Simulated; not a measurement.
**HfC: stress in a strained cell**

HfC is deformed so: zz strain of +1 %. What stress and forces result, by LAPW, PAW and all-electron datasets made for the crystal?

Method: DFT PBE, scalar-relativistic.

## (1) The system as given

It takes space group Fm-3m (No. 225, cubic). Conventional cell: a = 4.650 Å, b = 4.650 Å, c = 4.650 Å, α = 90.00°, β = 90.00°, γ = 90.00°. Hf (site symmetry m-3m) has 6 C at 2.33 Å as nearest neighbours. C (site symmetry m-3m) is surrounded by 6 Hf at 2.33 Å.

Structure file:

```cif
data_structure
_symmetry_space_group_name_H-M 'Fm-3m'
_symmetry_Int_Tables_number 225
_cell_length_a 4.6500
_cell_length_b 4.6500
_cell_length_c 4.6500
_cell_angle_alpha 90.000
_cell_angle_beta 90.000
_cell_angle_gamma 90.000
_cell_volume 100.54
loop_
_atom_site_label
_atom_site_type_symbol
_atom_site_symmetry_multiplicity
_atom_site_Wyckoff_symbol
_atom_site_fract_x
_atom_site_fract_y
_atom_site_fract_z
_atom_site_occupancy
Hf1 Hf 4 b 0.50000 0.00000 0.00000 1
C1 C 4 a 0.00000 0.00000 0.00000 1
```

The file gives the conventional cell by its symmetry; the runs use the cell typed in the input.

Atoms are numbered in the order of the input: Hf1, C2.

## (2) After the deformation

Space group Fm-3m before, I4/mmm after.

## (3) Full-potential LAPW

Input file input.yaml:

```yaml
crystal:
  lattice:
    - [0.0, 2.325, 2.34825]
    - [2.325, 0.0, 2.34825]
    - [2.325, 2.325, 0.0]
  atoms:
    - { symbol: Hf, position: [0.5, 0.5, 0.5] }
    - { symbol: C, position: [0.0, 0.0, 0.0] }
kpoints:
  mp_grid: { grid: [15, 15, 15] }
  band_path:
    path:
      - [0.0, 0.0, 0.0]
      - [0.0, 0.5, 0.5]
      - [0.25, 0.75, 0.5]
      - [0.0, 0.5, 0.0]
      - [0.0, 0.0, 0.0]
      - [0.5, 0.5, 0.0]
      - [0.3725370062, 0.6274629938, 0.0]
      - [-0.3725370062, 0.3725370062, 0.0]
      - [0.0, 0.0, 0.0]
    npoints: 5
scf:
  occupations: { method: fermi_dirac, width: 0.05 }
hamiltonian:
  xc: pbe
  pseudopotentials: { kind: all_electron, lapw: { basis_error: 0.001 } }
output:
  forces: true
  stress: true
  eigenvalues: true
```

Launch:

```sh
$ dft run input.yaml --threads 1 --pin off --max-ram 3072MiB --backend cpu --events-out ev --progress --plain --runs-dir out
```

What it wrote, shortened:

```text
LAPW: plane waves up to 8.912 Å⁻¹, error target 1.0e-3 eV per atom; small_component_spin mean_spin; C in spheres of 0.956 Å, 6 of its electrons in bands, Dirac shells []; Hf in spheres of 1.369 Å, 42 of its electrons in bands, Dirac shells []
[...]
Pseudopotentials: kind: all_electron
Pseudopotential: Hf, LAPW, valence charge 42, Koelling and Harmon's equation, gaussian nucleus
Pseudopotential: C, LAPW, valence charge 6, Koelling and Harmon's equation, gaussian nucleus
Functional definition: PBE
[...]
Crystal: 2 atoms, lattice volume = 25.388 Å³
Basis set: ecut = 302.6214897598163 eV, 315 PW (Γ), exchange–correlation at level 2
Bands: 29, of which v1, the nominal top of the filled ones, is band 24 counted from 1 (23 counted from 0)
Symmetry: 16 space group operations
Space group: I4/mmm (ITA 139), of the structure as read, at distance tolerance 2.9e-5 Å
k-points: 288 of 3375
[...]
SCF iter   1: F=—  HF=-411290.936730 eV  |F-HF|=—  |Δ(HF+E_count)|=         —  Δρ=1.29e-1  dr2=5.99e0  ethr=1.25e-2  ⟨swp⟩=2.0  Hψ=49862  notcnv=0
[...]
the basis was enlarged: its passes take 364.8 KiB over the memory plan, 1 of 1 planned eigensolver slots
[...]
SCF iter  10: F=-411288.941444 eV  HF=-411288.941444 eV  |F-HF|=2.05e-8  |Δ(HF+E_count)|=   1.25e-8  Δρ=1.30e-5  dr2=4.34e-8  ethr=1.59e-9  ⟨swp⟩=2.4  Hψ=25376  notcnv=0
[...]
NSCF: frozen V_eff on 41 k-points
SCF converged after 10 iterations
Free energy (F): -411288.941444 eV
[...]
E sigma→0 (E₀):  -411288.939901 eV
Entropy (-TS):   -0.003085 eV (-1.543 meV/atom)
Fermi energy:    20.241656 eV
[...]
--- Forces (eV/Å), atoms counted from 1 ---
  atom   1  Hf     0.00000000     0.00000000    -0.00000000
  atom   2  C     -0.00000000     0.00000000     0.00000000
[...]
--- Stress (GPa, compression-positive) ---
       -0.783951       0.000000       0.000000
        0.000000      -0.783951       0.000000
        0.000000       0.000000      -4.400590
  P = ⅓ Tr σ = -1.9895 GPa (-19.895 kbar)
--- Band table (eV; the first three rows and the last of 288) ---
[...]
```

Run time: 38 s. Hardware: 1 thread of Intel Xeon 6975P-C (Granite Rapids), shared host; peak memory 0.86 GiB.

Result: pressure -1.99 GPa; no gap.

## (4) Frozen-core PAW

Input file input.yaml:

```yaml
crystal:
  lattice:
    - [0.0, 2.325, 2.34825]
    - [2.325, 0.0, 2.34825]
    - [2.325, 2.325, 0.0]
  atoms:
    - { symbol: Hf, position: [0.5, 0.5, 0.5] }
    - { symbol: C, position: [0.0, 0.0, 0.0] }
kpoints:
  mp_grid: { grid: [15, 15, 15] }
scf:
  occupations: { method: fermi_dirac, width: 0.05 }
hamiltonian:
  xc: pbe
  pseudopotentials: { kind: paw }
output:
  forces: true
  stress: true
  eigenvalues: true
  efg: { contact_densities: true }
```

Launch:

```sh
$ dft run input.yaml --threads 1 --pin off --max-ram 3072MiB --backend cpu --events-out ev --progress --plain --runs-dir out
```

What it wrote, shortened:

```text
Hf: output.efg is read without spin–orbit coupling, which moves field gradients at and beside such atoms by some per cent and up to a factor of two; PAW files take it under magnetization.noncollinear and magnetization.spin_orbit
[...]
Pseudopotentials: kind: paw
Pseudopotential: Hf, paw, valence charge 26, recommended cutoff 420 eV (normal)
Pseudopotential: C, paw, valence charge 4, recommended cutoff 420 eV (normal)
[... 1 set-up line as earlier in the session ...]
[...]
Crystal: 2 atoms, lattice volume = 25.388 Å³
Basis set: ecut = 420 eV, 531 PW (Γ), exchange–correlation on 48×48×48 points (8 copies of the dense FFT grid, shifted against one another)
Bands: 19, of which v1, the nominal top of the filled ones, is band 15 counted from 1 (14 counted from 0)
[... 2 set-up lines as earlier in the session ...]
k-points: 288 of 3375
[...]
  atom   1  Hf     0.00000000     0.00000000    -0.00000000
  atom   2  C     -0.00000000     0.00000000    -0.00000000
[...]
--- Stress (GPa, compression-positive) ---
       -0.833383       0.000000       0.000000
        0.000000      -0.833383       0.000000
        0.000000       0.000000      -4.457005
  P = ⅓ Tr σ = -2.0413 GPa (-20.413 kbar)
--- PAW observables at the nuclei: V_zz in 10²¹ V/m², potentials from the cell's mean, atoms counted from 1 ---
  atom   1  Hf V_zz =    +3.730036   η = 0.0000   by run symmetry: allowed
            electrostatic potential = -14184.361652 V   contact ρ = 7528569.192115 e/Å³
  atom   2  C  V_zz =    +0.127586   η = 0.0000   by run symmetry: allowed
            electrostatic potential = -427.314797 V   contact ρ = 869.103867 e/Å³
--- Band table (eV; the first three rows and the last of 288) ---
  k-point 0: bands = ["-41.2564", "-9.7215", "-9.7090", "-9.7090", "7.6320", "8.7786", "8.7847", "8.7898", "8.7898", "8.8649", "8.8660", "8.8660", "20.9148", "20.9634", "20.9634", "21.2031", "21.3082", "21.3082", "23.1712"]
[...]
```

Wall time 6.5 s (1 thread of Intel Xeon 6975P-C (Granite Rapids), shared host); peak memory 0.52 GiB.

In short: pressure -2.04 GPa; no gap; Vzz Hf1 3.73 (η = 0.00), C2 0.13 (η = 0.00) (10²¹ V/m²).

## (5) Datasets made for this crystal

input.yaml, as its differences from that of step 4:

```diff
@@ -14,3 +14,3 @@
   xc: pbe
-  pseudopotentials: { kind: paw }
+  pseudopotentials: { kind: all_electron, datasets: crystal }
 output:
```

Launch:

```sh
$ dft run input.yaml --threads 1 --pin off --max-ram 3072MiB --backend cpu --events-out ev --progress --plain --runs-dir out
```

What it wrote, shortened:

```text
[...]
Hf: output.efg is read without spin–orbit coupling, which moves field gradients at and beside such atoms by some per cent and up to a factor of two; PAW files take it under magnetization.noncollinear and magnetization.spin_orbit
[...]
[... 1 set-up line as earlier in the session ...]
Pseudopotential: Hf, paw, valence charge 26, recommended cutoff 400 eV (normal), Koelling and Harmon's equation, gaussian nucleus
Pseudopotential: C, paw, valence charge 4, recommended cutoff 400 eV (normal), Koelling and Harmon's equation, gaussian nucleus
[... 1 set-up line as earlier in the session ...]
[...]
Crystal: 2 atoms, lattice volume = 25.388 Å³
Basis set: ecut = 400 eV, 459 PW (Γ), exchange–correlation on 48×48×48 points (8 copies of the dense FFT grid, shifted against one another)
Bands: 19, of which v1, the nominal top of the filled ones, is band 15 counted from 1 (14 counted from 0)
[... 1 set-up line as earlier in the session ...]
[...]
  atom   1  Hf     0.00000000     0.00000000    -0.00000000
  atom   2  C     -0.00000000     0.00000000    -0.00000000
[...]
--- Stress (GPa, compression-positive) ---
       -0.786226       0.000000       0.000000
        0.000000      -0.786226       0.000000
        0.000000       0.000000      -4.402481
  P = ⅓ Tr σ = -1.9916 GPa (-19.916 kbar)
--- PAW observables at the nuclei: V_zz in 10²¹ V/m², potentials from the cell's mean, atoms counted from 1 ---
  atom   1  Hf V_zz =    +3.709769   η = 0.0000   by run symmetry: allowed
            electrostatic potential = -14184.336638 V   contact ρ = 7525164.473628 e/Å³
  atom   2  C  V_zz =    +0.128925   η = 0.0000   by run symmetry: allowed
            electrostatic potential = -427.351414 V   contact ρ = 869.254025 e/Å³
--- Band table (eV; the first three rows and the last of 288) ---
  k-point 0: bands = ["-40.9096", "-9.3720", "-9.3600", "-9.3600", "7.9808", "9.1221", "9.1282", "9.1329", "9.1329", "9.2081", "9.2091", "9.2091", "21.2681", "21.3167", "21.3167", "21.5498", "21.6550"]
[...]
```

Run time: 24 s. Hardware: 1 thread of Intel Xeon 6975P-C (Granite Rapids), shared host; peak memory 0.9 GiB.

This run gives: pressure -1.99 GPa; no gap; Vzz Hf1 3.71 (η = 0.00), C2 0.13 (η = 0.00) (10²¹ V/m²).

## (6) Side by side

Stress (GPa, compression positive):

```tsv
method	xx	yy	zz	yz	xz	xy
LAPW	-0.78	-0.78	-4.40	0.00	0.00	0.00
PAW	-0.83	-0.83	-4.46	0.00	0.00	0.00
crystal datasets	-0.79	-0.79	-4.40	0.00	0.00	0.00
```

| method | pressure (GPa) | Vzz Hf1 (10²¹ V/m²) | Vzz C2 (10²¹ V/m²) | SCF cycles, all passes |
| --- | --- | --- | --- | --- |
| LAPW | -1.99 | – | – | 10 |
| PAW | -2.04 | 3.73 | 0.13 | 7 |
| crystal datasets | -1.99 | 3.71 | 0.13 | 10 |

## (7) Outcome

```
                                 quantity                                              value
                                 pressure  LAPW -1.99, PAW -2.04, crystal datasets -1.99 GPa
largest shear or deviatoric stress (LAPW)                                           2.41 GPa
```

The largest part of the stress beyond the pressure is 2.41 GPa in size, in the zz component; the atoms are carried along and not relaxed. No run of the undeformed cell stands beside it, so the pressure holds what the given cell had before the change. PAW: stress within 0.06 GPa of LAPW. Crystal datasets: stress within 0.01 GPa of LAPW. Spin-orbit coupling is left out, though the cell holds Hf; in elements this heavy it can shift bands and gaps by tenths of an eV.
